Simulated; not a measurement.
**Te2Mo: a line through an energy map**

One line of a two-coordinate grid on Te₂Mo (P-6m2, No. 187; 3 atoms in the cell): amplitude of mode 8 (235 cm⁻¹) is varied, at amplitude of mode 4 (115 cm⁻¹) = −0.155 Å.

Computed with an electronic-structure code (DFT PBE+D3(BJ), scalar-relativistic, plane waves, PAW, unless a step's input says otherwise).

2 further runs of the same task are left out: 2 set aside as unsound or not needed.

## 1. The structure to begin with

It takes space group P-6m2 (No. 187, hexagonal). The conventional cell has a = 3.495 Å, b = 3.495 Å, c = 7.625 Å, α = 90.00°, β = 90.00°, γ = 120.00°. Te (site symmetry 3m) is surrounded by 3 Mo at 2.72 Å. Mo (site symmetry -6m2) has 6 Te at 2.72 Å as nearest neighbours.

Coordinates:

```cif
data_structure
_symmetry_space_group_name_H-M 'P 1'
_symmetry_Int_Tables_number 1
_cell_length_a 3.4952
_cell_length_b 3.4952
_cell_length_c 7.6246
_cell_angle_alpha 90.000
_cell_angle_beta 90.000
_cell_angle_gamma 120.000
_cell_volume 80.66
loop_
_atom_site_label
_atom_site_type_symbol
_atom_site_fract_x
_atom_site_fract_y
_atom_site_fract_z
_atom_site_occupancy
Te1 Te 0.33333 0.66667 0.76141 1
Te2 Te 0.33333 0.66667 0.23859 1
Mo1 Mo 0.00000 0.00000 0.00000 1
```

It goes back to an entry of the Materials Project, which need not be the stable form.

This cell was relaxed beforehand with the same method: volume 26.89 Å³/atom, gap on the mesh 0.97 eV.

## 2. What is varied

The energy is mapped over two normal modes frozen in (zone-centre modes of the cell shown).

- amplitude of mode 4 (115 cm⁻¹), largest displacement: 7 values from −0.155 to 0.155 Å
- amplitude of mode 8 (235 cm⁻¹), largest displacement: 7 values from −0.15 to 0.15 Å

Nothing else is relaxed (the cell and all other modes fixed). Energies count from the relaxed high-symmetry cell. Points are written as (first, second).

The modes come from a phonon run on the reference cell, made beforehand.

Displacement patterns for an amplitude of 1 (Å):

| atom | x1 | y1 | z1 | x2 | y2 | z2 |
| --- | --- | --- | --- | --- | --- | --- |
| Te1 | 1.000 | 0.000 | 0.000 | 0.000 | -0.376 | 0.000 |
| Te2 | -1.000 | 0.000 | 0.000 | 0.000 | -0.376 | 0.000 |
| Mo3 | 0.000 | 0.000 | 0.000 | 0.000 | 1.000 | 0.000 |

## 3. Point (−0.155 Å, −0.15 Å)

File input.yaml:

```yaml
crystal:
  lattice:
    - [3.4951583719, 0.0, 0.0]
    - [-1.747579186, 3.0268959403, 0.0]
    - [0.0, 0.0, 7.624554666]
  atoms:
    - { symbol: Te, position: [0.2983022428, 0.6852986067, 0.7614144829] }
    - { symbol: Te, position: [0.3869963639, 0.6852986067, 0.2385855171] }
    - { symbol: Mo, position: [-0.0247778587, -0.0495557175, 0.0] }
basis:
  ecutwfc: 420
kpoints:
  mp_grid: { grid: [9, 9, 4] }
hamiltonian:
  xc: pbe
  dispersion: d3bj
scf:
  occupations: { method: gaussian, width: 0.05 }
output:
  forces: true
  stress: true
  eigenvalues: true
```

Started as:

```
dft run input.yaml --threads 1 --pin off --max-ram 2048MiB --backend cpu --events-out ev --progress --plain --runs-dir out
```

Log, shortened:

```text
Warning: RAYON_NUM_THREADS=1 ignored (pool sized by the plan → 1); use --threads N
[...]
Pseudopotentials: kind: paw
Pseudopotential: Te, paw, valence charge 16, recommended cutoff 420 eV (normal), Te.paw
Pseudopotential: Mo, paw, valence charge 14, recommended cutoff 420 eV (normal), Mo.paw
Functional definition: PBE
[...]
Crystal: 3 atoms, lattice volume = 80.664 Å³
Basis set: ecut = 420 eV, 1543 PW (Γ), exchange–correlation on 48×48×108 points (8 copies of the dense FFT grid, shifted against one another)
Bands: 28, of which v1, the nominal top of the filled ones, is band 23 counted from 1 (22 counted from 0)
Symmetry: 2 space group operations
Space group: C2 (ITA 5), of the structure as read, at distance tolerance 4.3e-5 Å
k-points: 95 of 324 (time reversal used)
[...]
SCF iter   1: F=—  HF=-18917.674056 eV  |F-HF|=—  |Δ(HF+E_count)|=         —  Δρ=5.01e-3  dr2=2.30e-2  ethr=1.77e-3  ⟨swp⟩=6.4  Hψ=11637  notcnv=0
[...]
SCF iter   7: F=-18917.676442 eV  HF=-18917.676442 eV  |F-HF|=3.46e-7  |Δ(HF+E_count)|=   3.89e-6  Δρ=9.56e-6  dr2=6.94e-8  ethr=2.17e-10  ⟨swp⟩=4.9  Hψ=12679  notcnv=0
[...]
SCF converged after 7 iterations
Free energy (F): -18917.676442 eV
[...]
E sigma→0 (E₀):  -18917.676442 eV
Fermi energy:    11.683014 eV
[...]
--- Forces (eV/Å), atoms counted from 1 ---
  atom   1  Te     1.27891434    -1.42135514    -0.61016137
  atom   2  Te    -1.27891434    -1.42135514     0.61016137
  atom   3  Mo    -0.00000000     2.84270252     0.00000000
[...]
--- Stress (GPa, compression-positive) ---
        4.010986       0.000000      -9.532482
        0.000000      -2.108016      -0.000000
       -9.532485      -0.000000       4.254046
  P = ⅓ Tr σ = 2.0523 GPa (20.523 kbar)
--- Band table (eV; the first three rows and the last of 95) ---
  k-point 0: bands = ["-49.4815", "-25.4508", "-25.4440", "-25.4380", "-25.4332", "-25.3992", "-25.3710", "-25.3585", "-25.3578", "-25.3483", "-25.3393", "-23.6830", "-23.5081", "-23.4585", "-1.6975", "-0.6216", "5.6841", "9.3466", "9.5803", "9.7201", "10.2226", "10.3161", "10.9199", [...]
[...]
```

Run time: 22 s. Hardware: 1 thread of Arm Neoverse V1, shared host; peak memory 0.4 GiB.

That is 481 meV from the zero.

## 4. Changed: occupations.method tetrahedron_uncorrected, width left out

input.yaml, as its differences from that of step 3:

```diff
@@ -17,6 +17,6 @@
 scf:
-  occupations: { method: gaussian, width: 0.05 }
+  occupations: { method: tetrahedron_uncorrected }
 output:
   forces: true
+  eigenvalues: true
   stress: true
-  eigenvalues: true
```

Started as:

```
dft run input.yaml --threads 1 --pin off --max-ram 2048MiB --backend cpu --events-out ev --progress --plain --runs-dir out
```

Log, shortened:

```text
Warning: RAYON_NUM_THREADS=1 ignored (pool sized by the plan → 1); use --threads N
[...]
[... 4 set-up lines as earlier in the session ...]
[...]
Crystal: 3 atoms, lattice volume = 80.664 Å³
Basis set: ecut = 420 eV, 1543 PW (Γ), exchange–correlation on 48×48×108 points (8 copies of the dense FFT grid, shifted against one another)
Bands: 28, of which v1, the nominal top of the filled ones, is band 23 counted from 1 (22 counted from 0)
[... 2 set-up lines as earlier in the session ...]
k-points: 95 of 324 (time reversal used)
[...]
SCF iter   1: F=—  HF=-18917.674056 eV  |F-HF|=—  |Δ(HF+E_count)|=         —  Δρ=5.01e-3  dr2=2.30e-2  ethr=1.77e-3  ⟨swp⟩=6.8  Hψ=11931  notcnv=0
[...]
SCF iter   7: F=-18917.676442 eV  HF=-18917.676442 eV  |F-HF|=3.47e-7  |Δ(HF+E_count)|=   3.90e-6  Δρ=9.57e-6  dr2=6.96e-8  ethr=2.17e-10  ⟨swp⟩=6.4  Hψ=13358  notcnv=0
[...]
SCF converged after 7 iterations
Free energy (F): -18917.676442 eV
[...]
E sigma→0 (E₀):  -18917.676442 eV
Fermi energy:    11.292325 eV
[...]
--- Forces (eV/Å), atoms counted from 1 ---
  atom   1  Te     1.27891440    -1.42135507    -0.61016145
  atom   2  Te    -1.27891440    -1.42135507     0.61016145
  atom   3  Mo    -0.00000000     2.84270232     0.00000000
[...]
--- Stress (GPa, compression-positive) ---
        4.010983       0.000000      -9.532481
        0.000000      -2.108017      -0.000000
       -9.532484      -0.000000       4.254044
  P = ⅓ Tr σ = 2.0523 GPa (20.523 kbar)
--- Band table (eV; the first three rows and the last of 95) ---
[...]
```

It took 20 s on 1 thread of Arm Neoverse V1, shared host; peak memory 0.42 GiB.

| run | ending | energy change | pressure (GPa) | gap (eV) | force (eV/Å) | cycles | time |
| --- | --- | --- | --- | --- | --- | --- | --- |
| step 3 | converged | 0 | 2.1 | 0.78 | 2.84 | 7 | 22 s |
| variant | converged | 0.0 meV/atom (σ→0) | 2.1 | 0.78 | 2.84 | 7 | 20 s |

The changed input (smearing) leaves the energy the same to the digits printed.

## 5. Grid point (−0.155 Å, −0.10 Å)

File input.yaml:

```yaml
crystal:
  lattice:
    - [3.4951583719, 0.0, 0.0]
    - [-1.747579186, 3.0268959403, 0.0]
    - [0.0, 0.0, 7.624554666]
  atoms:
    - { symbol: Te, position: [0.2951969194, 0.67908796, 0.7614144829] }
    - { symbol: Te, position: [0.3838910406, 0.67908796, 0.2385855171] }
    - { symbol: Mo, position: [-0.0165185725, -0.033037145, 0.0] }
basis:
  ecutwfc: 420
kpoints:
  mp_grid: { grid: [9, 9, 4] }
hamiltonian:
  xc: pbe
  dispersion: d3bj
scf:
  occupations: { method: gaussian, width: 0.05 }
output:
  forces: true
  stress: true
  eigenvalues: true
  write_density: true
  write_potential: true
  elf: true
  volumetric_format: npy
```

Started as:

```
dft run input.yaml --threads 1 --pin off --max-ram 2048MiB --backend cpu --events-out ev --progress --plain --runs-dir out
```

Log, shortened:

```text
[...]
SCF converged after 7 iterations
Free energy (F): -18917.845569 eV
[...]
E sigma→0 (E₀):  -18917.845569 eV
Fermi energy:    11.661260 eV
[...]
--- Forces (eV/Å), atoms counted from 1 ---
  atom   1  Te     1.17732959    -1.02884902    -0.40825688
  atom   2  Te    -1.17732959    -1.02884902     0.40825688
  atom   3  Mo    -0.00000000     2.05768925     0.00000000
[...]
--- Stress (GPa, compression-positive) ---
        2.631415       0.000000      -8.804822
        0.000000      -1.364008      -0.000000
       -8.804824      -0.000000       2.806097
  P = ⅓ Tr σ = 1.3578 GPa (13.578 kbar)
--- Band table (eV; the first three rows and the last of 95) ---
[...]
```

Wall time 29 s (1 thread of Arm Neoverse V1, shared host); peak memory 0.41 GiB.

Axes a, b and c in the maps are those of this run's conventional cell (a, b, c = 3.495, 6.054, 7.625 Å).

Density in a lattice plane of the grid's cell (edges 3.50 and 7.62 Å, at 0.340 of the third edge), which holds Te.

Ten even steps from '0' (0.01 e/Å³) to '9' (15.33 e/Å³):
```
000000000000
000000000000
100000000001
730000000137
951000000159
420000000024
000000000000
000000000000
000000000000
000000000000
000000000000
000000000000
000000000000
442000000002
995100000015
773100000003
110000000000
000000000000
000000000000
000000000000
```
Columns run along the first of these edges and rows up along the second, over one cell in 12 and 20 even steps from the bottom left corner. Atoms in the plane (fractional): Te at (0.96, 0.76), Te at (0.04, 0.24).

ELF in the same plane.

Ten even steps from '0' (0.01) to '9' (0.79):
```
443223432344
567531125665
346763257653
015664466410
014663366400
146762257631
778851158877
999720037999
653100002466
000000000000
666420000135
999973002799
777885115887
113675226764
000466336641
001466446651
335675236764
556652113576
444323432234
222235653222
```
Columns run along the first of these edges and rows up along the second, over one cell in 12 and 20 even steps from the bottom left corner. Atoms in the plane (fractional): Te at (0.96, 0.76), Te at (0.04, 0.24).

Both are smooth fields of the valence electrons: close to the nuclei they are not physical.

Outside the cores ELF peaks at 0.80 beside Te, off the lines to its neighbours, 1.4 Å from Te; 0.64 on the Te–Mo line, 1.2 Å from Te.

Energy on the map's scale: 311 meV.

## 6. The run at (−0.155 Å, −0.05 Å)

File input.yaml:

```yaml
crystal:
  lattice:
    - [3.4951583719, 0.0, 0.0]
    - [-1.747579186, 3.0268959403, 0.0]
    - [0.0, 0.0, 7.624554666]
  atoms:
    - { symbol: Te, position: [0.2920915961, 0.6728773133, 0.7614144829] }
    - { symbol: Te, position: [0.3807857172, 0.6728773133, 0.2385855171] }
    - { symbol: Mo, position: [-0.0082592862, -0.0165185725, 0.0] }
basis:
  ecutwfc: 420
kpoints:
  mp_grid: { grid: [9, 9, 4] }
hamiltonian:
  xc: pbe
  dispersion: d3bj
scf:
  occupations: { method: gaussian, width: 0.05 }
output:
  forces: true
  stress: true
  eigenvalues: true
```

Started as:

```
dft run input.yaml --threads 1 --pin off --max-ram 2048MiB --backend cpu --events-out ev --progress --plain --runs-dir out
```

Log, shortened:

```text
Warning: RAYON_NUM_THREADS=1 ignored (pool sized by the plan → 1); use --threads N
[...]
[... 4 set-up lines as earlier in the session ...]
[...]
Crystal: 3 atoms, lattice volume = 80.664 Å³
Basis set: ecut = 420 eV, 1543 PW (Γ), exchange–correlation on 48×48×108 points (8 copies of the dense FFT grid, shifted against one another)
Bands: 28, of which v1, the nominal top of the filled ones, is band 23 counted from 1 (22 counted from 0)
[... 2 set-up lines as earlier in the session ...]
k-points: 95 of 324 (time reversal used)
[...]
SCF iter   1: F=—  HF=-18917.953580 eV  |F-HF|=—  |Δ(HF+E_count)|=         —  Δρ=4.61e-3  dr2=1.53e-2  ethr=1.77e-3  ⟨swp⟩=6.4  Hψ=11630  notcnv=0
[...]
SCF iter   7: F=-18917.957599 eV  HF=-18917.957599 eV  |F-HF|=4.07e-7  |Δ(HF+E_count)|=   4.10e-6  Δρ=9.87e-6  dr2=8.51e-8  ethr=2.17e-10  ⟨swp⟩=5.1  Hψ=11950  notcnv=0
[...]
SCF converged after 7 iterations
Free energy (F): -18917.957599 eV
[...]
E sigma→0 (E₀):  -18917.957599 eV
Fermi energy:    11.669991 eV
[...]
--- Forces (eV/Å), atoms counted from 1 ---
  atom   1  Te     1.07216817    -0.59315443    -0.26982569
  atom   2  Te    -1.07216817    -0.59315443     0.26982569
  atom   3  Mo    -0.00000000     1.18630157     0.00000000
[...]
--- Stress (GPa, compression-positive) ---
        1.389293       0.000000      -8.050784
        0.000000      -0.562800      -0.000000
       -8.050786      -0.000000       1.812206
  P = ⅓ Tr σ = 0.8796 GPa (8.796 kbar)
--- Band table (eV; the first three rows and the last of 95) ---
  k-point 0: bands = ["-49.5069", "-25.4314", "-25.4270", "-25.4177", "-25.4172", "-25.3686", "-25.3563", "-25.3458", "-25.3431", "-25.3340", "-25.3254", "-23.6931", "-23.5203", "-23.5030", "-1.6848", "-0.6156", "5.6875", "9.4581", "9.4762", "9.9263", "10.2385", "10.4126", "10.5073", [...]
[...]
```

It took 21 s on 1 thread of Arm Neoverse V1, shared host; peak memory 0.42 GiB.

On the map this point reads 199 meV.

(Continued in part 2 of 2.)
